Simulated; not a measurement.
# C₂H₅ClSi: one molecule under many settings

How do the results and run time of C₂H₅ClSi respond when the settings are drawn wide?

Computed with an electronic-structure code, Gaussian basis. Level: the settings change from run to run.

## 1. The geometry

The structure was relaxed beforehand with PBE0-D4 in a triple-zeta def2 set.

SMILES `Cl[SiH]1CC1`, 9 atoms, charge 0, spin multiplicity 1.

Atoms are counted from 1 here; the program's logs count them from 0.

Bond lengths: Cl1–Si2 2.043 Å, Si2–C3 1.829 Å, Si2–C4 1.829 Å, Si2–H5 1.473 Å, C3–C4 1.564 Å, C3–H6 1.085 Å, C3–H7 1.086 Å, C4–H8 1.085 Å, C4–H9 1.086 Å. Angles: Cl1–Si2–C3 119.5°, Cl1–Si2–C4 119.5°, Cl1–Si2–H5 110.8°, C3–Si2–C4 50.6°, C3–Si2–H5 122.3°, C4–Si2–H5 122.3°, Si2–C3–C4 64.7°, Si2–C3–H6 119.3°, Si2–C3–H7 120.1°, C4–C3–H6 115.5°, C4–C3–H7 116.3°, H6–C3–H7 112.6°, Si2–C4–C3 64.7°, Si2–C4–H8 119.4°, Si2–C4–H9 120.1°, C3–C4–H8 115.5°, C3–C4–H9 116.3°, H8–C4–H9 112.6°.

## 2. PBE-QIDH/def2-SVPD

Options: high accuracy.

The input, in.yaml:

```yaml
crystal:
  periodic: [false, false, false]
  atoms:
    - {symbol: Cl, position_ang: [-0.759558, -0.521786, -2.558833]}
    - {symbol: Si, position_ang: [-0.357375, 0.506674, -0.839583]}
    - {symbol: C, position_ang: [0.955293, -0.093779, 0.282859]}
    - {symbol: C, position_ang: [-0.508551, -0.340973, 0.773534]}
    - {symbol: H, position_ang: [-0.655527, 1.939952, -1.006113]}
    - {symbol: H, position_ang: [1.515773, -0.984353, 0.016910]}
    - {symbol: H, position_ang: [1.543564, 0.612941, 0.859895]}
    - {symbol: H, position_ang: [-0.823331, -1.379279, 0.801693]}
    - {symbol: H, position_ang: [-0.821587, 0.214204, 1.652338]}
basis:
  gaussian: {orbitals: def2-SVPD}
hamiltonian: {xc: {name: PBE-QIDH}}
accuracy: high
output: {forces: true}
```

Launch:

```bash
> dft run in.yaml --threads 2 --pin off --events-out ev --progress --plain --max-ram 4352MiB
```

What it wrote:

```text
Functional definition: PBE-QIDH
  name "PBE-QIDH"
  cite "Brémond, Sancho-García, Pérez-Jiménez & Adamo, J. Chem. Phys. 141, 031101 (2014) doi:10.1063/1.4890314"
  cite "Perdew, Burke & Ernzerhof, Phys. Rev. Lett. 77, 3865 (1996) doi:10.1103/PhysRevLett.77.3865"
  parameter a = 3^(-1/3)
  parameter c = 1/3
  exchange = (1 - a)*pbe_x + a*exact_x
  correlation = (1 - c)*pbe_c + c*(mp2_os + mp2_ss)
2555 factors; integrals over basis functions are off by at most 3.9e-9 eV
mean field evaluation 1: about -22523.8636 eV, gradient 3.4e1 eV
mean field evaluation 2: about -22523.8655 eV, gradient 3.4e1 eV
mean field evaluation 4: about -22526.8570 eV, gradient 2.3e0 eV
mean field evaluation 8: about -22526.8760 eV, gradient 3.5e-2 eV
mean field evaluation 16: about -22526.8760 eV, gradient 3.4e-6 eV
mean field -22526.87595560 eV, -827.8474221035 hartree, gradient 8.4e-8 eV, S^2 0.000000; 0 other end points of the search recorded, 0 dependent functions left out
12 core orbitals not correlated: weight in the atoms' cores, before any rotation towards them, 1.000 or more for the frozen orbitals, at most 0.000 for the correlated occupied ones
reference -22526.87595705 eV, -827.8474221565 hartree; 12, 12 occupied and 107, 107 virtual orbitals, 2555 factors
second order -16.57056176 eV of doubles, -0.00000000 eV of singles
the calculation of the forces begins
Total energy: -22532.39947763 eV, -828.0504077940 hartree
Atom 0 at    -0.759558    -0.521786    -2.558833 Å, force    -0.061338    -0.194530    -0.280917 eV/Å
Atom 1 at    -0.357375     0.506674    -0.839583 Å, force    -0.053562     0.442996     0.063481 eV/Å
Atom 2 at     0.955293    -0.093779     0.282859 Å, force    -0.143458    -0.055749     0.063956 eV/Å
Atom 3 at    -0.508551    -0.340973     0.773534 Å, force     0.162255    -0.002677    -0.037736 eV/Å
Atom 4 at    -0.655527     1.939952    -1.006113 Å, force     0.015496    -0.087816     0.001661 eV/Å
Atom 5 at     1.515773    -0.984353     0.016910 Å, force     0.083736    -0.133847    -0.035628 eV/Å
Atom 6 at     1.543564     0.612941     0.859895 Å, force     0.077444     0.103449     0.089988 eV/Å
Atom 7 at    -0.823331    -1.379279     0.801693 Å, force    -0.044151    -0.155690     0.007042 eV/Å
Atom 8 at    -0.821587     0.214204     1.652338 Å, force    -0.036422     0.083863     0.128152 eV/Å
Dipole moment:     0.064811     0.121501     0.254749 e Å
```

Run time: 29 s. Hardware: 2 threads of Arm Neoverse V1, shared host; peak memory 0.63 GiB.

Largest force 0.451 eV/Å, dipole 1.39 D.

## 3. rPW86-PBE/def2-mTZVP

Options: multiplicity 3, D4 dispersion, high accuracy, the search for lower states set to light.

Edit in.yaml of step 2 so:

```diff
@@ -13,5 +13,7 @@
 basis:
-  gaussian: {orbitals: def2-SVPD}
-hamiltonian: {xc: {name: PBE-QIDH}}
+  gaussian: {orbitals: def2-mTZVP}
+magnetization: {spin_polarized: true, initial_magnetization: 2}
+hamiltonian: {xc: {name: rPW86-PBE}, dispersion: d4}
 accuracy: high
+scf: {lower_state_search: light}
 output: {forces: true}
```

Launched as before.

What it wrote:

```text
Functional definition: rPW86-PBE
  name "rPW86-PBE"
  cite "Murray, Lee & Langreth, J. Chem. Theory Comput. 5, 2754 (2009) doi:10.1021/ct900365q"
  cite "Perdew, Burke & Ernzerhof, Phys. Rev. Lett. 77, 3865 (1996) doi:10.1103/PhysRevLett.77.3865"
  parent pbe
  exchange = rpw86_x
  correlation = pbe_c
1976 factors; integrals over basis functions are off by at most 7.2e-9 eV
mean field evaluation 1: about -22552.1935 eV, gradient 6.2e1 eV
mean field evaluation 2: about -22416.3630 eV, gradient 1.4e2 eV
mean field evaluation 4: about -22573.7636 eV, gradient 1.3e1 eV
mean field evaluation 8: about -22574.9341 eV, gradient 9.8e-1 eV
mean field evaluation 16: about -22574.9500 eV, gradient 3.6e-2 eV
mean field evaluation 32: about -22574.9577 eV, gradient 2.1e-2 eV
mean field evaluation 64: about -22574.9511 eV, gradient 3.0e-3 eV
mean field evaluation 96: about -22574.9510 eV, gradient 7.3e-3 eV
mean field evaluation 128: about -22574.9473 eV, gradient 1.0e0 eV
mean field -22574.95771179 eV, -829.6143940525 hartree, gradient 5.5e-8 eV, S^2 2.005326; 8 other end points of the search recorded, 0 dependent functions left out
the calculation of the forces begins
reference -22574.95772586 eV, -829.6143945695 hartree; 25, 23 occupied and 72, 74 virtual orbitals, 1976 factors
Total energy: -22575.17948105 eV, -829.6225439225 hartree
Atom 0 at    -0.759558    -0.521786    -2.558833 Å, force     0.004753    -0.756959    -0.375836 eV/Å
Atom 1 at    -0.357375     0.506674    -0.839583 Å, force    -2.306529     4.210244    -4.749788 eV/Å
Atom 2 at     0.955293    -0.093779     0.282859 Å, force     0.167877    -2.289234     3.552629 eV/Å
Atom 3 at    -0.508551    -0.340973     0.773534 Å, force     2.641242    -1.867281     2.733266 eV/Å
Atom 4 at    -0.655527     1.939952    -1.006113 Å, force     0.067815    -0.057781     0.170762 eV/Å
Atom 5 at     1.515773    -0.984353     0.016910 Å, force     0.038356    -0.181495    -0.476912 eV/Å
Atom 6 at     1.543564     0.612941     0.859895 Å, force    -0.002533     0.617057    -0.296463 eV/Å
Atom 7 at    -0.823331    -1.379279     0.801693 Å, force    -0.255662    -0.230700    -0.380223 eV/Å
Atom 8 at    -0.821587     0.214204     1.652338 Å, force    -0.355318     0.556149    -0.177436 eV/Å
Dipole moment:     0.258335    -0.280790     0.628522 e Å
```

It took 1.8 min on 2 threads of Arm Neoverse V1, shared host; peak memory 0.59 GiB.

Largest force 6.753 eV/Å, dipole 3.53 D, ⟨S²⟩ 2.005.

## 4. rPW86-PBE/cc-pVTZ

Set apart from the defaults: atoms shaken by 0.03 Å, D4 dispersion, relativity set to none.

The input, in.yaml:

```yaml
crystal:
  periodic: [false, false, false]
  atoms:
    - {symbol: Cl, position_ang: [-0.742610, -0.522340, -2.564779]}
    - {symbol: Si, position_ang: [-0.379578, 0.500700, -0.801520]}
    - {symbol: C, position_ang: [0.916295, -0.053700, 0.246001]}
    - {symbol: C, position_ang: [-0.502156, -0.353130, 0.815862]}
    - {symbol: H, position_ang: [-0.621222, 1.951339, -0.975668]}
    - {symbol: H, position_ang: [1.461146, -0.964753, 0.023199]}
    - {symbol: H, position_ang: [1.554351, 0.595683, 0.839708]}
    - {symbol: H, position_ang: [-0.850367, -1.332606, 0.785543]}
    - {symbol: H, position_ang: [-0.840336, 0.236101, 1.636557]}
basis:
  gaussian: {orbitals: cc-pVTZ}
hamiltonian: {xc: {name: rPW86-PBE}, dispersion: d4, pseudopotentials: {relativity: none}}
output: {forces: true}
```

Launched as before.

What it wrote:

```text
Functional definition: rPW86-PBE
  name "rPW86-PBE"
  cite "Murray, Lee & Langreth, J. Chem. Theory Comput. 5, 2754 (2009) doi:10.1021/ct900365q"
  cite "Perdew, Burke & Ernzerhof, Phys. Rev. Lett. 77, 3865 (1996) doi:10.1103/PhysRevLett.77.3865"
  parent pbe
  exchange = rpw86_x
  correlation = pbe_c
1176 factors; their error is unknown
mean field evaluation 1: about -22566.1566 eV, gradient 7.8e1 eV
mean field evaluation 2: about -22496.8584 eV, gradient 1.6e2 eV
mean field evaluation 4: about -22580.6203 eV, gradient 1.2e1 eV
mean field evaluation 8: about -22581.0072 eV, gradient 3.0e-1 eV
mean field evaluation 16: about -22580.9643 eV, gradient 6.2e-4 eV
mean field -22580.96425786 eV, -829.8351305491 hartree, gradient 1.2e-5 eV, S^2 0.000000; 0 other end points of the search recorded, 0 dependent functions left out
the calculation of the forces begins
reference -22580.96436243 eV, -829.8351343919 hartree; 24, 24 occupied and 174, 174 virtual orbitals, 1176 factors
Total energy: -22581.18676318 eV, -829.8433074688 hartree
Atom 0 at    -0.742610    -0.522340    -2.564779 Å, force    -0.081777    -0.095954    -0.153308 eV/Å
Atom 1 at    -0.379578     0.500700    -0.801520 Å, force    -1.196332     1.044984    -1.416115 eV/Å
Atom 2 at     0.916295    -0.053700     0.246001 Å, force     1.895089    -1.033633     1.405821 eV/Å
Atom 3 at    -0.502156    -0.353130     0.815862 Å, force     0.042510     1.439494    -0.471470 eV/Å
Atom 4 at    -0.621222     1.951339    -0.975668 Å, force    -0.104382    -0.009173    -0.012813 eV/Å
Atom 5 at     1.461146    -0.964753     0.023199 Å, force     0.124340    -0.094034    -0.240795 eV/Å
Atom 6 at     1.554351     0.595683     0.839708 Å, force    -0.080281     0.209946    -0.006386 eV/Å
Atom 7 at    -0.850367    -1.332606     0.785543 Å, force    -0.402148    -1.727606     0.182912 eV/Å
Atom 8 at    -0.840336     0.236101     1.636557 Å, force    -0.197019     0.265977     0.712154 eV/Å
Dipole moment:     0.071068     0.085955     0.279979 e Å
```

Wall time 8 s (2 threads of Arm Neoverse V1, shared host).

Largest force 2.576 eV/Å, dipole 1.45 D.

## 5. B97/cc-pVTZ

Set apart from the defaults: atoms shaken by 0.08 Å, a grid of angular degree 47.

The input, in.yaml:

```yaml
crystal:
  periodic: [false, false, false]
  atoms:
    - {symbol: Cl, position_ang: [-0.935059, -0.452291, -2.525519]}
    - {symbol: Si, position_ang: [-0.402206, 0.668588, -0.884587]}
    - {symbol: C, position_ang: [1.044883, 0.053314, 0.392638]}
    - {symbol: C, position_ang: [-0.583711, -0.255760, 0.809241]}
    - {symbol: H, position_ang: [-0.663212, 1.870484, -1.109131]}
    - {symbol: H, position_ang: [1.552352, -0.985834, -0.022299]}
    - {symbol: H, position_ang: [1.476967, 0.543294, 0.794328]}
    - {symbol: H, position_ang: [-0.836137, -1.331498, 0.859232]}
    - {symbol: H, position_ang: [-0.932111, 0.215132, 1.521385]}
basis:
  gaussian: {orbitals: cc-pVTZ, final_grid: {core_spheres: 20, valence_spheres: 16, degree: 47}}
hamiltonian: {xc: {name: B97}}
output: {forces: true}
```

The command is unchanged.

What it wrote:

```text
Functional definition: B97
  name "B97"
  cite "Becke, J. Chem. Phys. 107, 8554 (1997) doi:10.1063/1.475007"
  parameter cx = 0.1943
  parameter cx0 = 0.8094
  parameter cx1 = 0.5073
  parameter cx2 = 0.7481
  parameter css0 = 0.1737
  parameter css1 = 2.3487
  parameter css2 = -2.4868
  parameter cos0 = 0.9454
  parameter cos1 = 0.7471
  parameter cos2 = -4.5961
  exchange = spin_sum(e_x_unif_s*poly(b97_u_x, cx0, cx1, cx2)) + cx*exact_x
  correlation = spin_sum(e_c_pw_same_spin*poly(b97_u_same, css0, css1, css2))
      + integral(e_c_pw_opposite_spin*poly(b97_u_opposite, cos0, cos1, cos2))
1200 factors; their error is unknown
mean field evaluation 1: about -22537.7456 eV, gradient 6.7e1 eV
mean field evaluation 2: about -22514.9113 eV, gradient 1.0e2 eV
mean field evaluation 4: about -22548.6924 eV, gradient 5.0e0 eV
mean field evaluation 8: about -22548.7550 eV, gradient 1.5e-1 eV
mean field evaluation 16: about -22548.8230 eV, gradient 6.3e-4 eV
mean field -22548.82302978 eV, -828.6539622030 hartree, gradient 1.2e-5 eV, S^2 0.000000; 0 other end points of the search recorded, 0 dependent functions left out
the calculation of the forces begins
reference -22548.82305324 eV, -828.6539630654 hartree; 24, 24 occupied and 174, 174 virtual orbitals, 1200 factors
Total energy: -22548.82305324 eV, -828.6539630654 hartree
Atom 0 at    -0.935059    -0.452291    -2.525519 Å, force     0.162432    -0.072889    -0.268768 eV/Å
Atom 1 at    -0.402206     0.668588    -0.884587 Å, force     2.748556    -8.351222     3.747447 eV/Å
Atom 2 at     1.044883     0.053314     0.392638 Å, force   -19.249473   -22.076391   -18.430853 eV/Å
Atom 3 at    -0.583711    -0.255760     0.809241 Å, force     4.992891    -3.921523    -8.171505 eV/Å
Atom 4 at    -0.663212     1.870484    -1.109131 Å, force    -1.507165     6.807321    -1.036871 eV/Å
Atom 5 at     1.552352    -0.985834    -0.022299 Å, force    -1.183701     2.923322     1.277648 eV/Å
Atom 6 at     1.476967     0.543294     0.794328 Å, force    16.979681    19.237662    16.039663 eV/Å
Atom 7 at    -0.836137    -1.331498     0.859232 Å, force     0.216980     0.654626    -0.347535 eV/Å
Atom 8 at    -0.932111     0.215132     1.521385 Å, force    -3.160201     4.799095     7.190774 eV/Å
Dipole moment:     0.020891     0.194543     0.205585 e Å
```

Run time: 8.5 s. Hardware: 2 threads of Arm Neoverse V1, shared host; peak memory 0.48 GiB.

Largest force 34.606 eV/Å, dipole 1.36 D.

## 6. wPBEh/x2c-TZVPPall

This run has charge +1, multiplicity 2, atoms shaken by 0.03 Å.

The input, in.yaml:

```yaml
crystal:
  periodic: [false, false, false]
  atoms:
    - {symbol: Cl, position_ang: [-0.702117, -0.551549, -2.570060]}
    - {symbol: Si, position_ang: [-0.315839, 0.523621, -0.825714]}
    - {symbol: C, position_ang: [0.938821, -0.034266, 0.330269]}
    - {symbol: C, position_ang: [-0.471677, -0.335788, 0.739322]}
    - {symbol: H, position_ang: [-0.638763, 1.949083, -0.954783]}
    - {symbol: H, position_ang: [1.473149, -0.942123, 0.020771]}
    - {symbol: H, position_ang: [1.485896, 0.634985, 0.872404]}
    - {symbol: H, position_ang: [-0.871961, -1.375898, 0.773886]}
    - {symbol: H, position_ang: [-0.831664, 0.249486, 1.622717]}
basis:
  gaussian: {orbitals: x2c-TZVPPall}
total_charge: 1
magnetization: {spin_polarized: true, initial_magnetization: 1}
hamiltonian: {xc: {name: wPBEh}}
output: {forces: true}
```

Launched as before.

What it wrote:

```text
Functional definition: wPBEh
  name "wPBEh"
  cite "Heyd, Scuseria & Ernzerhof, J. Chem. Phys. 118, 8207 (2003) doi:10.1063/1.1564060"
  cite "Krukau, Vydrov, Izmaylov & Scuseria, J. Chem. Phys. 125, 224106 (2006) doi:10.1063/1.2404663"
  cite "Heyd & Scuseria, J. Chem. Phys. 120, 7274 (2004) doi:10.1063/1.1668634"
  cite "Ernzerhof & Perdew, J. Chem. Phys. 109, 3313 (1998) doi:10.1063/1.476928"
  cite "Perdew, Burke & Ernzerhof, Phys. Rev. Lett. 77, 3865 (1996) doi:10.1103/PhysRevLett.77.3865"
  parent pbe
  parameter a = 0.25
  parameter omega = 0.11/bohr
  exchange = wpbe_x - a*pbe_x_sr(omega) + a*exact_x_sr(omega)
  correlation = pbe_c
1261 factors; their error is unknown
103 factors; integrals over basis functions are off by at most 4.2e-7 eV
mean field evaluation 1: about -22572.9385 eV, gradient 6.3e1 eV
mean field evaluation 2: about -22471.9480 eV, gradient 1.3e2 eV
mean field evaluation 4: about -22593.7176 eV, gradient 1.6e1 eV
mean field evaluation 8: about -22595.3550 eV, gradient 5.0e-1 eV
mean field evaluation 16: about -22595.3998 eV, gradient 4.9e-3 eV
mean field -22595.39975775 eV, -830.3656253854 hartree, gradient 5.7e-5 eV, S^2 0.753989; 0 other end points of the search recorded, 0 dependent functions left out
the calculation of the forces begins
reference -22595.39979524 eV, -830.3656267631 hartree; 24, 23 occupied and 192, 193 virtual orbitals, 1261 factors
Total energy: -22595.39979524 eV, -830.3656267631 hartree
Relativity: scalar
Atom 0 at    -0.702117    -0.551549    -2.570060 Å, force     0.445276     0.905670     1.730866 eV/Å
Atom 1 at    -0.315839     0.523621    -0.825714 Å, force    -1.997716     1.473498    -5.644252 eV/Å
Atom 2 at     0.938821    -0.034266     0.330269 Å, force    -0.946400    -4.545544     0.899439 eV/Å
Atom 3 at    -0.471677    -0.335788     0.739322 Å, force     0.857482    -1.231422     4.008864 eV/Å
Atom 4 at    -0.638763     1.949083    -0.954783 Å, force     0.022506    -0.038226     0.042926 eV/Å
Atom 5 at     1.473149    -0.942123     0.020771 Å, force     0.002810     0.468465    -0.422188 eV/Å
Atom 6 at     1.485896     0.634985     0.872404 Å, force     1.256239     2.266989     1.169106 eV/Å
Atom 7 at    -0.871961    -1.375898     0.773886 Å, force     0.429833     0.735005    -0.670273 eV/Å
Atom 8 at    -0.831664     0.249486     1.622717 Å, force    -0.070030    -0.034435    -1.114488 eV/Å
Dipole moment:     0.211834     0.186350     0.826726 e Å
```

Run time: 12 s. Hardware: 2 threads of Arm Neoverse V1, shared host; peak memory 0.71 GiB.

Largest force 6.166 eV/Å, ⟨S²⟩ 0.754.

## 7. BHLYP/cc-pVTZ-DK

This run has a point charge of 0.50 e beside it, high accuracy, the search for lower states set to light.

The input, in.yaml:

```yaml
crystal:
  periodic: [false, false, false]
  atoms:
    - {symbol: Cl, position_ang: [-0.759558, -0.521786, -2.558833]}
    - {symbol: Si, position_ang: [-0.357375, 0.506674, -0.839583]}
    - {symbol: C, position_ang: [0.955293, -0.093779, 0.282859]}
    - {symbol: C, position_ang: [-0.508551, -0.340973, 0.773534]}
    - {symbol: H, position_ang: [-0.655527, 1.939952, -1.006113]}
    - {symbol: H, position_ang: [1.515773, -0.984353, 0.016910]}
    - {symbol: H, position_ang: [1.543564, 0.612941, 0.859895]}
    - {symbol: H, position_ang: [-0.823331, -1.379279, 0.801693]}
    - {symbol: H, position_ang: [-0.821587, 0.214204, 1.652338]}
basis:
  gaussian: {orbitals: cc-pVTZ-DK, point_charges: [{charge: 0.50, position_ang: [4.981, -0.077, 0.404]}]}
hamiltonian: {xc: {name: BHLYP}}
accuracy: high
scf: {lower_state_search: light}
```

Same command.

What it wrote:

```text
Functional definition: BHLYP
  name "BHLYP"
  cite "Becke, J. Chem. Phys. 98, 1372 (1993) doi:10.1063/1.464304"
  cite "Becke, Phys. Rev. A 38, 3098 (1988) doi:10.1103/PhysRevA.38.3098"
  cite "Lee, Yang & Parr, Phys. Rev. B 37, 785 (1988) doi:10.1103/PhysRevB.37.785"
  parameter a = 0.5
  exchange = (1 - a)*b88_x + a*exact_x
  correlation = lyp_c
3442 factors; integrals over basis functions are off by at most 3.4e-9 eV
mean field evaluation 1: about -22606.1459 eV, gradient 5.0e1 eV
mean field evaluation 2: about -22604.8396 eV, gradient 5.3e1 eV
mean field evaluation 4: about -22612.0539 eV, gradient 1.3e0 eV
mean field evaluation 8: about -22612.2283 eV, gradient 1.7e-1 eV
mean field evaluation 16: about -22612.2284 eV, gradient 1.7e-5 eV
mean field -22612.22841752 eV, -830.9840672249 hartree, gradient 2.3e-8 eV, S^2 0.000000; 0 other end points of the search recorded, 0 dependent functions left out
reference -22612.22844668 eV, -830.9840682964 hartree; 24, 24 occupied and 174, 174 virtual orbitals, 3442 factors
Total energy: -22612.22844668 eV, -830.9840682964 hartree
Relativity: scalar
```

Run time: 18 s. Hardware: 2 threads of Arm Neoverse V1, shared host; peak memory 1.1 GiB.

[end of part 1 of 2]
